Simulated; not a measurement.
# GaSnB: a trial structure relaxed

Where does this trial cell of GaSnB go when cell and atoms are let free?

Computed with an electronic-structure code (DFT PBE, scalar-relativistic, plane waves, PAW, unless a step's input says otherwise).

## Step 1: The starting structure

Symmetry: P-6m2, No. 187, hexagonal system. The conventional cell has a = 3.894 Å, b = 3.894 Å, c = 3.766 Å, α = 90.00°, β = 90.00°, γ = 120.00°. Around Ga (site symmetry -6m2) lie 6 Sn at 2.93 Å and 6 B at 2.93 Å. Sn (site symmetry -6m2) is surrounded by 3 B at 2.25 Å. B (site symmetry -6m2) has 3 Sn at 2.25 Å and 6 Ga at 2.93 Å as nearest neighbours.

Structure file:

```cif
data_structure
_symmetry_space_group_name_H-M 'P 1'
_symmetry_Int_Tables_number 1
_cell_length_a 3.8938
_cell_length_b 3.8938
_cell_length_c 3.7662
_cell_angle_alpha 90.000
_cell_angle_beta 90.000
_cell_angle_gamma 120.000
_cell_volume 49.45
loop_
_atom_site_label
_atom_site_type_symbol
_atom_site_fract_x
_atom_site_fract_y
_atom_site_fract_z
_atom_site_occupancy
Ga1 Ga 0.00000 0.00000 0.50000 1
Sn1 Sn 0.66667 0.33333 0.00000 1
B1 B 0.33333 0.66667 0.00000 1
```

A structure generator made this guess: species swapped into a database cell of ErNiAs (P-6m2, No. 187), with Ga on the Er sites, B on the Ni sites and Sn on the As sites. Lengths come from tabulated atomic sizes and are only a guess.

## Step 2: The guess as it stands, on a coarse mesh

Contents of input.yaml:

```yaml
crystal:
  lattice:
    - [3.8938471, 0.0, 0.0]
    - [-1.94692355, 3.3721705, 0.0]
    - [0.0, 0.0, 3.76616511]
  atoms:
    - { symbol: Ga, position: [0.0, 0.0, 0.5] }
    - { symbol: Sn, position: [0.66666667, 0.33333333, 0.0] }
    - { symbol: B, position: [0.33333333, 0.66666667, 0.0] }
basis:
  ecutwfc: 420
kpoints:
  mp_grid: { grid: [6, 6, 4] }
hamiltonian:
  xc: pbe
scf:
  occupations: { method: gaussian, width: 0.1 }
  lower_state_search: "off"
output:
  forces: true
  stress: true
  eigenvalues: true
```

Started as:

```sh
dft run input.yaml --threads 1 --pin off --max-ram 2560MiB --backend cpu --events-out ev --progress --plain --runs-dir out
```

What it wrote:

```text
[... 35 lines left out ...]
SCF 1 converged in 7 iterations: F = -9960.485022 eV  dr2 = 2.81e-9
SCF converged after 7 iterations
Free energy (F): -9960.485022 eV
Harris-Foulkes:  -9960.485022 eV  (|F-HF|=1.16e-9)
Internal energy: -9960.477749 eV  (E = F + TS)
E sigma→0 (E₀):  -9960.481385 eV
Entropy (-TS):   -0.007273 eV (-2.424 meV/atom)
Fermi energy:    11.544729 eV
--- Per-component energies (eV) ---
  E_band       = -74.054035
  E_kinetic    = 349.379224
  E_local      = -2644.362998  (includes V_loc(G=0)·N_el)
  E_nonlocal   = 402.632124
  E_hartree    = 1387.849866
  E_xc         = -483.994217
  E_vxc        = -192.498359  (∫ρ·V_xc dr)
  E_paw        = -6201.486807  (= ΣΔE_a)
  E_vpaw       = -764.900961  (= ΣTr[D̂ρ^β])
  E_aug_tail   = -0.000102  (compensation charges beyond the density's cutoff)
  E_ewald      = -2770.494839
  E_smearing   = -0.007273  (= −TS)
  E_closure    = -0.000000  (closes the sum)
  Σ components = -9960.485022   (vs F -9960.485022, Δ=0.00e0)
--- Forces (eV/Å), atoms counted from 1 ---
  atom   1  Ga     0.00000000    -0.00000000     0.00000000
  atom   2  Sn     0.00000000    -0.00000000    -0.00000000
  atom   3  B     -0.00000000     0.00000000     0.00000000
  max |Σ_I F_I| component: 1.11e-16 eV/Å
--- Stress (GPa, compression-positive) ---
       10.251250      -0.000000       0.000000
       -0.000000      10.251250       0.000000
        0.000000       0.000000      15.212401
  P = ⅓ Tr σ = 11.9050 GPa (119.050 kbar)
--- Band table (eV; the first three rows and the last of 21) ---
  k-point 0: bands = ["-10.2838", "-10.1988", "-10.1988", "-10.1594", "-10.1594", "-3.5316", "-3.4897", "-3.4897", "-3.4876", "-3.4876", "-1.2728", "8.8160", "9.2852", "10.2605", "10.2605", "12.4723", "12.4723", "13.0072", "15.8733"]
  k-point 1: bands = ["-10.2584", "-10.1987", "-10.1987", "-10.1685", "-10.1685", "-3.5100", "-3.4987", "-3.4987", "-3.4798", "-3.4798", "-0.7017", "5.1744", "10.4602", "10.4602", "11.9541", "13.1947", "13.1947", "13.9478", "15.8649"]
  k-point 2: bands = ["-10.2330", "-10.1986", "-10.1986", "-10.1776", "-10.1776", "-3.5057", "-3.5057", "-3.4906", "-3.4740", "-3.4740", "0.3187", "2.9328", "10.6830", "10.6830", "13.1175", "14.3586", "15.1720", "15.1720", "15.3768"]
  k-point 20: bands = ["-10.1981", "-10.1978", "-10.1915", "-10.1701", "-10.1481", "-3.5616", "-3.5487", "-3.4743", "-3.4696", "-3.4668", "3.9526", "4.3919", "5.7337", "6.6433", "7.7203", "8.4709", "16.0890", "16.5027", "17.7410"]
```

Run time: 2.4 s. Hardware: 1 thread of Arm Neoverse V1, shared host; peak memory 0.32 GiB.

Read-out: pressure 11.9 GPa, largest force 0.00 eV/Å, gap on this mesh none (metal). A guess like this is first relaxed loosely on the coarse mesh.

## Step 3: Coarse relaxation

Changes to input.yaml since step 2:

```diff
@@ -22 +22,6 @@
   eigenvalues: true
+relax:
+  adjacent_minimum: "off"
+  f_tol: 0.04
+  max_steps: 70
+  cell: { stress_tol: 0.4 }
```

Started as:

```sh
dft run input.yaml --threads 1 --pin off --max-ram 2560MiB --backend cpu --events-out ev --progress --plain --runs-dir out
```

What it wrote:

```text
Warning: RAYON_NUM_THREADS=1 ignored (pool sized by the plan → 1); use --threads N
Engine: dft, aarch64-unknown-linux-gnu
Pseudopotentials: kind: paw
Pseudopotential: Ga, paw, valence charge 13, recommended cutoff 420 eV (normal), Ga.paw
Pseudopotential: Sn, paw, valence charge 14, recommended cutoff 420 eV (normal), Sn.paw
Pseudopotential: B, paw, valence charge 3, recommended cutoff 420 eV (normal), B.paw
Functional definition: PBE
  parameter kappa = 0.804
  parameter beta = 0.06672455060314922
  exchange = pbe_x(kappa = kappa, mu = beta*pi^2/3)
  correlation = pbe_c(beta = beta)
Crystal: 3 atoms, lattice volume = 49.452 Å³
Basis set: ecut = 420 eV, 937 PW (Γ), exchange–correlation on 54×54×54 points (8 copies of the dense FFT grid, shifted against one another)
Bands: 19, of which v1, the nominal top of the filled ones, is band 15 counted from 1 (14 counted from 0)
Symmetry: 12 space group operations
Space group: P-6m2 (ITA 187), of the structure as read, at distance tolerance 3.7e-5 Å
k-points: 21 of 144 (time reversal used)
Non-local potential: Ga, projectors of the file, l = 0: 2, l = 1: 2, l = 2: 3, l = 3: 1
Non-local potential: Sn, projectors of the file, l = 0: 2, l = 1: 2, l = 2: 2, l = 3: 2
Non-local potential: B, projectors of the file, l = 0: 2, l = 1: 2, l = 2: 1
PAW form: soft (Blöchl's): semilocal exchange-correlation on the pseudo side does not see the compensation charge
PAW one-centre angular grid: Ga, 590 points (default); XC on 64 Gauss nodes
PAW one-centre angular grid: Sn, 590 points (default); XC on 64 Gauss nodes
PAW one-centre angular grid: B, 110 points (default); XC on 64 Gauss nodes
Initial density: superposition of atomic densities (neutral atoms: chi_scale 0, normalization atom), corrected by the library's trained network
Initial wavefunctions: pseudopotential atomic-orbital guess
Functional: x = pbe(κ = 0.804, μ = 0.2195149727645171), c = pbe(β = 0.06672455060314922)
SCF iter   1: F=—  HF=-9960.487580 eV  |F-HF|=—  |Δ(HF+E_count)|=         —  Δρ=2.67e-3  dr2=7.12e-3  ethr=1.77e-3  ⟨swp⟩=5.8  Hψ=1932  notcnv=0
preconditioner: auto → Resta (q_TF=auto, 2.510 Å⁻¹)  ε∞=3.9  [insulator: Δε(μ)=0.131 eV  Ē_g=17.065 eV  σ=0.100 eV  W_gap=0.63  n_scr=20 (ndim 8)  ℏωp=28.9 eV  f_vac=0.000  D(μ)=1.39/eV (n_scr^D=8)  ε∞_Penn≈3.9]
SCF iter   2: F=—  HF=-9960.485182 eV  |F-HF|=—  |Δ(HF+E_count)|=   2.40e-3  Δρ=1.19e-3  dr2=1.05e-3  ethr=2.37e-5  ⟨swp⟩=2.2  Hψ=864  notcnv=0
SCF iter   3: F=—  HF=-9960.485058 eV  |F-HF|=—  |Δ(HF+E_count)|=   1.24e-4  Δρ=5.47e-4  dr2=2.07e-4  ethr=3.51e-6  ⟨swp⟩=2.0  Hψ=594  notcnv=0
SCF iter   4: F=—  HF=-9960.485015 eV  |F-HF|=—  |Δ(HF+E_count)|=   4.27e-5  Δρ=2.04e-4  dr2=2.40e-5  ethr=6.90e-7  ⟨swp⟩=2.0  Hψ=600  notcnv=0
SCF iter   5: F=—  HF=-9960.485021 eV  |F-HF|=—  |Δ(HF+E_count)|=   6.04e-6  Δρ=5.09e-5  dr2=1.24e-6  ethr=8.01e-8  ⟨swp⟩=2.0  Hψ=638  notcnv=0
SCF iter   6: F=—  HF=-9960.485022 eV  |F-HF|=—  |Δ(HF+E_count)|=   5.01e-7  Δρ=2.29e-5  dr2=1.69e-7  ethr=4.13e-9  ⟨swp⟩=2.0  Hψ=589  notcnv=0
SCF iter   7: F=-9960.485022 eV  HF=-9960.485022 eV  |F-HF|=1.17e-9  |Δ(HF+E_count)|=   1.09e-7  Δρ=3.00e-6  dr2=2.82e-9  ethr=3.33e-10  ⟨swp⟩=4.8  Hψ=1487  notcnv=0
SCF 1 converged in 7 iterations: F = -9960.485022 eV  dr2 = 2.82e-9
relax step   1: F+E_penalty+E_count = -9960.48502175 eV  Δ(F+E_penalty+E_count) = +0.000e0 eV  max|allowed force component| = 3.331e-16 eV/Å  Δτ_max = 0.0000 Å  P = +11.905 GPa  Ω = 49.452 Å³  (7 SCF iters, dr2 threshold 1.00e-7 eV, accepted)
Crystal: 3 atoms, lattice volume = 53.972 Å³
Basis set: ecut = 420 eV, 1057 PW (Γ), exchange–correlation on 54×54×54 points (8 copies of the dense FFT grid, shifted against one another)
Initial density: handed on by an earlier stage of this run
Initial wavefunctions: those handed on with the density
iter 1 solved again at ethr=1.19e-4 eV; its pass at ethr=3.10e-3 eV (dr2=3.58e-2 eV) is discarded
SCF iter   1: F=—  HF=-9960.750405 eV  |F-HF|=—  |Δ(HF+E_count)|=         —  Δρ=5.83e-3  dr2=3.67e-2  ethr=1.19e-4  ⟨swp⟩=1.6  Hψ=2642  notcnv=0
preconditioner: auto → Resta (q_TF=auto, 2.474 Å⁻¹)  ε∞=3.7  [insulator: Δε(μ)=0.124 eV  Ē_g=16.817 eV  σ=0.100 eV  W_gap=0.54  n_scr=20 (ndim 8)  ℏωp=27.7 eV  f_vac=0.000  D(μ)=1.26/eV (n_scr^D=8)  ε∞_Penn≈3.7]
SCF iter   2: F=—  HF=-9960.740820 eV  |F-HF|=—  |Δ(HF+E_count)|=   9.59e-3  Δρ=1.57e-3  dr2=1.60e-3  ethr=1.19e-4  ⟨swp⟩=2.0  Hψ=529  notcnv=0
SCF iter   3: F=—  HF=-9960.740558 eV  |F-HF|=—  |Δ(HF+E_count)|=   2.62e-4  Δρ=6.19e-4  dr2=1.54e-4  ethr=5.33e-6  ⟨swp⟩=2.0  Hψ=608  notcnv=0
SCF iter   4: F=—  HF=-9960.740569 eV  |F-HF|=—  |Δ(HF+E_count)|=   1.09e-5  Δρ=3.33e-4  dr2=3.93e-5  ethr=5.13e-7  ⟨swp⟩=2.1  Hψ=606  notcnv=0
SCF iter   5: F=—  HF=-9960.740581 eV  |F-HF|=—  |Δ(HF+E_count)|=   1.20e-5  Δρ=1.03e-4  dr2=3.98e-6  ethr=1.31e-7  ⟨swp⟩=2.0  Hψ=576  notcnv=0
SCF iter   6: F=-9960.740583 eV  HF=-9960.740583 eV  |F-HF|=9.06e-8  |Δ(HF+E_count)|=   1.95e-6  Δρ=1.58e-5  dr2=1.47e-7  ethr=1.00e-9  ⟨swp⟩=4.0  Hψ=1938  notcnv=0
SCF 2 converged in 6 iterations: F = -9960.740583 eV  dr2 = 1.47e-7
relax step   2: F+E_penalty+E_count = -9960.74058272 eV  Δ(F+E_penalty+E_count) = -2.556e-1 eV  max|allowed force component| = 2.405e-16 eV/Å  Δτ_max = 0.0000 Å  P = +3.971 GPa  Ω = 53.972 Å³  energy of the carried Pulay correction = -2.446e-3 eV  (6 SCF iters, dr2 threshold 3.00e-7 eV, accepted)
Crystal: 3 atoms, lattice volume = 56.517 Å³
Basis set: ecut = 420 eV, 1105 PW (Γ), exchange–correlation on 54×54×54 points (8 copies of the dense FFT grid, shifted against one another)
iter 1 solved again at ethr=9.49e-6 eV; its pass at ethr=3.10e-3 eV (dr2=2.85e-3 eV) is discarded
SCF iter   1: F=—  HF=-9960.856439 eV  |F-HF|=—  |Δ(HF+E_count)|=         —  Δρ=2.18e-3  dr2=2.92e-3  ethr=9.49e-6  ⟨swp⟩=2.1  Hψ=2880  notcnv=0
preconditioner: auto → Kerker (q_TF=auto, 2.455 Å⁻¹)  [metal: Δε(μ)=0.076 eV  Ē_g=16.623 eV  σ=0.100 eV  W_gap=0.41  n_scr=20 (ndim 8)  ℏωp=27.1 eV  f_vac=0.000  D(μ)=1.30/eV (n_scr^D=8)]
SCF iter   2: F=—  HF=-9960.856070 eV  |F-HF|=—  |Δ(HF+E_count)|=   3.69e-4  Δρ=1.27e-3  dr2=9.34e-4  ethr=9.49e-6  ⟨swp⟩=1.2  Hψ=404  notcnv=0
SCF iter   3: F=—  HF=-9960.856016 eV  |F-HF|=—  |Δ(HF+E_count)|=   5.34e-5  Δρ=3.33e-4  dr2=7.00e-5  ethr=3.11e-6  ⟨swp⟩=2.0  Hψ=607  notcnv=0
SCF iter   4: F=—  HF=-9960.856006 eV  |F-HF|=—  |Δ(HF+E_count)|=   1.06e-5  Δρ=1.74e-4  dr2=2.23e-5  ethr=2.33e-7  ⟨swp⟩=2.1  Hψ=616  notcnv=0
SCF iter   5: F=—  HF=-9960.856005 eV  |F-HF|=—  |Δ(HF+E_count)|=   8.53e-7  Δρ=4.49e-5  dr2=2.86e-6  ethr=7.44e-8  ⟨swp⟩=2.0  Hψ=608  notcnv=0
SCF iter   6: F=—  HF=-9960.856005 eV  |F-HF|=—  |Δ(HF+E_count)|=   1.24e-7  Δρ=1.74e-5  dr2=4.11e-7  ethr=9.53e-9  ⟨swp⟩=2.4  Hψ=553  notcnv=0
SCF iter   7: F=-9960.856005 eV  HF=-9960.856005 eV  |F-HF|=1.35e-8  |Δ(HF+E_count)|=   5.35e-8  Δρ=5.12e-6  dr2=2.35e-8  ethr=1.00e-9  ⟨swp⟩=5.9  Hψ=1868  notcnv=0
SCF 3 converged in 7 iterations: F = -9960.856005 eV  dr2 = 2.35e-8
relax step   3: F+E_penalty+E_count = -9960.85600452 eV  Δ(F+E_penalty+E_count) = -1.154e-1 eV  max|allowed force component| = 7.371e-16 eV/Å  Δτ_max = 0.0000 Å  P = +1.468 GPa  Ω = 56.517 Å³  energy of the carried Pulay correction = -3.637e-3 eV  (7 SCF iters, dr2 threshold 3.00e-7 eV, accepted)
[... from here on, the SCF cycles and remarks between the steps are left out ...]
relax step   4: F+E_penalty+E_count = -9960.93824063 eV  Δ(F+E_penalty+E_count) = -8.224e-2 eV  max|allowed force component| = 4.888e-16 eV/Å  Δτ_max = 0.0000 Å  P = +0.407 GPa  Ω = 58.273 Å³  energy of the carried Pulay correction = -4.357e-3 eV  (7 SCF iters, dr2 threshold 3.00e-7 eV, accepted)
relax step   5: F+E_penalty+E_count = -9960.98263649 eV  Δ(F+E_penalty+E_count) = -4.440e-2 eV  max|allowed force component| = 1.758e-16 eV/Å  Δτ_max = 0.0000 Å  P = +0.275 GPa  Ω = 59.393 Å³  energy of the carried Pulay correction = -4.720e-3 eV  (7 SCF iters, dr2 threshold 3.00e-7 eV, accepted)
relax step   6: F+E_penalty+E_count = -9960.98644368 eV  Δ(F+E_penalty+E_count) = -3.807e-3 eV  max|allowed force component| = 1.403e-16 eV/Å  Δτ_max = 0.0000 Å  P = +0.309 GPa  Ω = 59.838 Å³  energy of the carried Pulay correction = -4.873e-3 eV  (5 SCF iters, dr2 threshold 3.00e-7 eV, accepted)
relax step   7: F+E_penalty+E_count = -9960.98721388 eV  Δ(F+E_penalty+E_count) = -7.702e-4 eV  max|allowed force component| = 8.943e-16 eV/Å  Δτ_max = 0.0000 Å  P = +0.134 GPa  Ω = 60.273 Å³  energy of the carried Pulay correction = -5.042e-3 eV  (6 SCF iters, dr2 threshold 3.00e-7 eV, accepted)
relax step   8: F+E_penalty+E_count = -9961.03232764 eV  Δ(F+E_penalty+E_count) = -4.511e-2 eV  max|allowed force component| = 9.036e-16 eV/Å  Δτ_max = 0.0000 Å  P = +1.109 GPa  Ω = 60.273 Å³  stress off target by 2.62e0 GPa  SCF on the basis re-selected at this cell (its energy is not comparable with the rows above)  (8 SCF iters)
relax step   9: F+E_penalty+E_count = -9961.05914896 eV  Δ(F+E_penalty+E_count) = -2.682e-2 eV  max|allowed force component| = 4.086e-16 eV/Å  Δτ_max = 0.0000 Å  P = +0.563 GPa  Ω = 62.206 Å³  energy of the carried Pulay correction = -8.663e-4 eV  (6 SCF iters, dr2 threshold 3.00e-7 eV, accepted)
relax step  10: F+E_penalty+E_count = -9961.06061327 eV  Δ(F+E_penalty+E_count) = -1.464e-3 eV  max|allowed force component| = 1.638e-16 eV/Å  Δτ_max = 0.0000 Å  P = +0.026 GPa  Ω = 63.051 Å³  energy of the carried Pulay correction = -1.318e-3 eV  (5 SCF iters, dr2 threshold 3.00e-7 eV, accepted)
Basis set: ecut = 420 eV, 1241 PW (Γ), exchange–correlation on 54×54×72 points (8 copies of the dense FFT grid, shifted against one another)
iter 1 solved again at ethr=2.72e-7 eV; its pass at ethr=3.10e-3 eV (dr2=8.16e-5 eV) is discarded
SCF iter   1: F=—  HF=-9961.060555 eV  |F-HF|=—  |Δ(HF+E_count)|=         —  Δρ=5.07e-4  dr2=4.11e-6  ethr=2.72e-7  ⟨swp⟩=2.2  Hψ=2879  notcnv=0
preconditioner: auto → Resta (q_TF=auto, 2.411 Å⁻¹)  ε∞=3.4  [insulator: Δε(μ)=0.168 eV  Ē_g=16.383 eV  σ=0.100 eV  W_gap=0.70  n_scr=20 (ndim 8)  ℏωp=25.6 eV  f_vac=0.000  D(μ)=0.83/eV (n_scr^D=2)  ε∞_Penn≈3.4]
SCF iter   2: F=—  HF=-9961.061684 eV  |F-HF|=—  |Δ(HF+E_count)|=   1.13e-3  Δρ=2.57e-4  dr2=1.15e-6  ethr=1.37e-8  ⟨swp⟩=2.4  Hψ=555  notcnv=0
SCF iter   3: F=—  HF=-9961.062056 eV  |F-HF|=—  |Δ(HF+E_count)|=   3.72e-4  Δρ=3.27e-5  dr2=7.15e-8  ethr=3.84e-9  ⟨swp⟩=2.0  Hψ=609  notcnv=0
SCF iter   4: F=—  HF=-9961.062062 eV  |F-HF|=—  |Δ(HF+E_count)|=   5.63e-6  Δρ=3.70e-6  dr2=5.55e-9  ethr=2.38e-10  ⟨swp⟩=2.0  Hψ=609  notcnv=0
SCF iter   5: F=-9961.062062 eV  HF=-9961.062062 eV  |F-HF|=5.10e-9  |Δ(HF+E_count)|=   9.07e-9  Δρ=1.60e-6  dr2=1.41e-9  ethr=6.40e-12  ⟨swp⟩=5.5  Hψ=1547  notcnv=0
SCF 11 converged in 5 iterations: F = -9961.062062 eV  dr2 = 1.41e-9
relax step  11: F+E_penalty+E_count = -9961.06206195 eV  Δ(F+E_penalty+E_count) = -1.449e-3 eV  max|allowed force component| = 1.638e-16 eV/Å  Δτ_max = 0.0000 Å  P = +0.016 GPa  Ω = 63.051 Å³  stress off target by 4.09e-2 GPa  SCF on the basis re-selected at this cell (its energy is not comparable with the rows above)  (5 SCF iters)
basis re-selected at this cell: Δ(F+E_penalty+E_count) = -1.449e-3 eV, ΔP = -0.010 GPa vs the last step (what re-selecting the basis moved, of the pressure what is left beyond the Pulay correction that the steps carried, after the strain that the cell walked since its last selection, with what the two solves' SCF thresholds leave and, on support functions, any second-order correction that the steps lacked; it is no measure of the basis error at this ecutwfc). The dense FFT grid was sized anew with the basis: this SCF ran on 27×27×36 points, the steps before it on 27×27×32, so part of this shift can come from that change (see relax.cell in the input reference). This SCF's stress stands 4.09e-2 GPa from its target on what of the cell is left free (relax.cell.stress_tol is 4.00e-1 GPa) and its largest allowed force component is 1.64e-16 eV/Å (relax.f_tol is 4.00e-2 eV/Å): within both
SCF converged after 5 iterations
Free energy (F): -9961.062062 eV
Harris-Foulkes:  -9961.062062 eV  (|F-HF|=5.10e-9)
Internal energy: -9961.057915 eV  (E = F + TS)
E sigma→0 (E₀):  -9961.059988 eV
Entropy (-TS):   -0.004147 eV (-1.382 meV/atom)
Fermi energy:    8.053522 eV
--- Per-component energies (eV) ---
  E_band       = -164.085724
  E_kinetic    = 344.041123
  E_local      = -2987.358008  (includes V_loc(G=0)·N_el)
  E_nonlocal   = 401.060763
  E_hartree    = 1514.950688
  E_xc         = -481.182179
  E_vxc        = -188.519479  (∫ρ·V_xc dr)
  E_paw        = -6200.346220  (= ΣΔE_a)
  E_vpaw       = -763.211898  (= ΣTr[D̂ρ^β])
  E_aug_tail   = -0.000121  (compensation charges beyond the density's cutoff)
  E_ewald      = -2552.223961
  E_smearing   = -0.004147  (= −TS)
  E_closure    = 0.000000  (closes the sum)
  Σ components = -9961.062062   (vs F -9961.062062, Δ=0.00e0)
--- Forces (eV/Å), atoms counted from 1 ---
  atom   1  Ga    -0.00000000     0.00000000     0.00000000
  atom   2  Sn     0.00000000     0.00000000     0.00000000
  atom   3  B     -0.00000000    -0.00000000    -0.00000000
  max |Σ_I F_I| component: 1.19e-16 eV/Å
--- Stress (GPa, compression-positive) ---
        0.003871      -0.000000       0.000000
       -0.000000       0.003871       0.000000
        0.000000       0.000000       0.040943
  P = ⅓ Tr σ = 0.0162 GPa (0.162 kbar)
--- Band table (eV; the first three rows and the last of 21) ---
  k-point 0: bands = ["-13.1693", "-13.0479", "-13.0479", "-13.0295", "-13.0295", "-6.8781", "-6.8630", "-6.8630", "-6.8560", "-6.8560", "-3.0003", "3.4988", "4.5243", "7.8566", "7.8566", "10.5089", "11.1361", "11.1361", "13.3356"]
  k-point 1: bands = ["-13.1676", "-13.0482", "-13.0482", "-13.0295", "-13.0295", "-6.8749", "-6.8625", "-6.8625", "-6.8566", "-6.8566", "-2.7670", "1.5970", "7.0141", "7.8935", "7.8935", "10.5626", "11.5382", "11.5382", "12.8267"]
  k-point 2: bands = ["-13.1660", "-13.0486", "-13.0486", "-13.0296", "-13.0296", "-6.8717", "-6.8619", "-6.8619", "-6.8573", "-6.8573", "-2.4536", "0.5630", "7.9313", "7.9313", "9.4347", "9.9566", "12.4063", "12.5810", "12.5810"]
  k-point 20: bands = ["-13.1283", "-13.0673", "-13.0640", "-13.0060", "-12.9785", "-6.8747", "-6.8719", "-6.8559", "-6.8524", "-6.8502", "0.9081", "1.4500", "3.5168", "3.5312", "5.8437", "6.2888", "12.3210", "12.6688", "13.5020"]
--- Relaxed structure (9 steps of the walk, 9 accepted, 2 SCFs on fresh bases) ---
  F+E_penalty+E_count = -9961.06206195 eV   max|allowed force component| = 1.638e-16 eV/Å   (the final SCF, on the basis selected at the relaxed cell)
  cell:  # Å, volume = 63.0507 Å³
    - [3.8735591248572963, -1.1262086302986867e-18, -2.0401567047618128e-17]
    - [-1.9367795624286481, 3.3546006051874366, 1.020078352380906e-17]
    - [-1.9732585309887997e-17, -4.3474366671409404e-33, 4.852199790409302]
  atoms:
    - { symbol: Ga, position: [1.1555579666323415e-33, -1.034370331468693e-33, 0.49999999999999994] }
    - { symbol: Sn, position: [0.6666666666666666, 0.33333333333333326, 3.851859888774472e-34] }
    - { symbol: B, position: [0.33333333333333326, 0.6666666666666665, -4.521998146753629e-35] }
```

Wall time 34 s (1 thread of Arm Neoverse V1, shared host); peak memory 0.35 GiB.

Step by step:

```csv
step,E - E(step 1) (eV/cell),largest force component (eV/Å),pressure (GPa),volume (Å³)
1,0.0000,0.0000,11.90,49.45
2,-0.2556,0.0000,3.97,53.97
3,-0.3710,0.0000,1.47,56.52
4,-0.4532,0.0000,0.41,58.27
5,-0.4976,0.0000,0.27,59.39
6,-0.5014,0.0000,0.31,59.84
7,-0.5022,0.0000,0.13,60.27
8,-0.5473,0.0000,1.11,60.27
9,-0.5741,0.0000,0.56,62.21
10,-0.5756,0.0000,0.03,63.05
11,-0.5770,0.0000,0.02,63.05
```

Step 1 is the start. Steps 8, 11 each repeat the geometry before them on a plane-wave basis chosen anew, so the energy can jump there without any move.

|  | before | after | change |
| --- | --- | --- | --- |
| a (Å) | 3.894 | 3.874 | -0.5 % |
| b (Å) | 3.894 | 3.874 | -0.5 % |
| c (Å) | 3.766 | 4.852 | +28.8 % |
| volume (Å³/atom) | 16.48 | 21.02 | +27.5 % |
| shortest distance (Å) | 2.248 | 2.236 | -0.5 % |
| space group (0.01 Å) | P-6m2 | P-6m2 | same |

Forces and stress were held to the start's 12 operations: a distortion of lower symmetry was not tested.

(Part 1 of 2 ends here.)
